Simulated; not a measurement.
HfTeS, 3 atoms in the cell. The structure is trigonal, space group P3m1 (No. 156). Conventional cell: a = 3.815 Å, b = 3.815 Å, c = 6.606 Å, α = 90.00°, β = 90.00°, γ = 120.00°. Hf (site symmetry 3m) has 3 S at 2.54 Å and 3 Te at 2.89 Å as nearest neighbours. Around Te (site symmetry 3m) lie 3 Hf at 2.89 Å. Around S (site symmetry 3m) lie 3 Hf at 2.54 Å. The cell comes from a database or a generator and needn't be the stable form of this composition.

```yaml
Program: an electronic-structure code
Task: single point
Functional: HSE06 form with a typed share of exact exchange
Potentials_or_basis: built-in PAW
Cutoff: "420 eV (not typed: the program's choice for these potentials)"
k_mesh: 4 × 4 × 2
Occupations: fermi-dirac, width 0.05 eV
Spin: no spin polarisation
Screening_1/Å: 0.2
Share_of_exact_exchange: 0.3
```

Hardware: 1 × NVIDIA H100 80GB HBM3 with 2 threads of AMD EPYC 7R13 Processor (Zen 3) (shared host).

Q: How long does it take, and how much memory?

A: Run time: 18 s on 1 × NVIDIA H100 80GB HBM3 with 2 threads of AMD EPYC 7R13 Processor (Zen 3) (shared host), peak memory 1.9 GiB. Counts: scf iterations 30, plane waves 1631, k points 8, bands 29.
